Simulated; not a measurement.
# Lu2Au: one candidate of a structure search

Where does this trial cell of Lu2Au go when cell and atoms are let free?

Method: DFT PBE, scalar-relativistic, plane waves, PAW.

## Step 1: The structure to begin with

The structure is hexagonal, space group P6/mmm (No. 191). The conventional cell has a = 5.443 Å, b = 5.443 Å, c = 3.405 Å, α = 90.00°, β = 90.00°, γ = 120.00°. Lu (site symmetry -6m2) has 5 Lu at 3.14 to 3.40 Å and 6 Au at 3.57 Å as nearest neighbours. Around Au (site symmetry 6/mmm) lie 2 Au at 3.40 Å and 12 Lu at 3.57 Å.

As a file:

```cif
data_structure
_symmetry_space_group_name_H-M 'P6/mmm'
_symmetry_Int_Tables_number 191
_cell_length_a 5.4431
_cell_length_b 5.4431
_cell_length_c 3.4048
_cell_angle_alpha 90.000
_cell_angle_beta 90.000
_cell_angle_gamma 120.000
_cell_volume 87.36
loop_
_atom_site_label
_atom_site_type_symbol
_atom_site_symmetry_multiplicity
_atom_site_Wyckoff_symbol
_atom_site_fract_x
_atom_site_fract_y
_atom_site_fract_z
_atom_site_occupancy
Lu1 Lu 2 c 0.66667 0.33333 0.00000 1
Au1 Au 1 b 0.00000 0.00000 0.50000 1
```

The cell is invented: species swapped into a database cell of HoMg2 (P6/mmm, No. 191), with Au on the Ho sites and Lu on the Mg sites. Lengths come from tabulated atomic sizes and are only a guess.

## Step 2: The guess as it stands, on a coarse mesh

Contents of input.yaml:

```yaml
crystal:
  lattice:
    - [5.44305296, 0.0, 0.0]
    - [-2.72152648, 4.71382214, 0.0]
    - [0.0, 0.0, 3.40482981]
  atoms:
    - { symbol: Lu, position: [0.66666667, 0.33333333, 0.0] }
    - { symbol: Lu, position: [0.33333333, 0.66666667, 0.0] }
    - { symbol: Au, position: [0.0, 0.0, 0.5] }
basis:
  ecutwfc: 420
kpoints:
  mp_grid: { grid: [6, 6, 6] }
hamiltonian:
  xc: pbe
scf:
  occupations: { method: gaussian, width: 0.1 }
  lower_state_search: "off"
output:
  forces: true
  stress: true
  eigenvalues: true
```

Launch:

```console
$ dft run input.yaml --threads 1 --pin off --max-ram 2560MiB --backend cpu --events-out ev --progress --plain --runs-dir out
```

Standard output, shortened:

```text
[...]
SCF converged after 8 iterations
Free energy (F): -42613.480839 eV
[...]
E sigma→0 (E₀):  -42613.469259 eV
Entropy (-TS):   -0.023160 eV (-7.720 meV/atom)
Fermi energy:    12.848644 eV
[...]
--- Forces (eV/Å), atoms counted from 1 ---
  atom   1  Lu     0.00000000    -0.00000000    -0.00000000
  atom   2  Lu     0.00000000     0.00000000     0.00000000
  atom   3  Au     0.00000000     0.00000000     0.00000000
[...]
--- Stress (GPa, compression-positive) ---
       -7.436009      -0.000000       0.000000
       -0.000000      -7.436009       0.000000
        0.000000       0.000000     -10.997988
  P = ⅓ Tr σ = -8.6233 GPa (-86.233 kbar)
--- Band table (eV; the first three rows and the last of 28) ---
[...]
```

It took 5.3 s on 1 thread of Arm Neoverse V2, shared host; peak memory 0.39 GiB.

Read-out: pressure -8.6 GPa, largest force 0.00 eV/Å, gap on this mesh none (metal). A cheap, loose relaxation comes first.

(Part 1 of 3 ends here.)
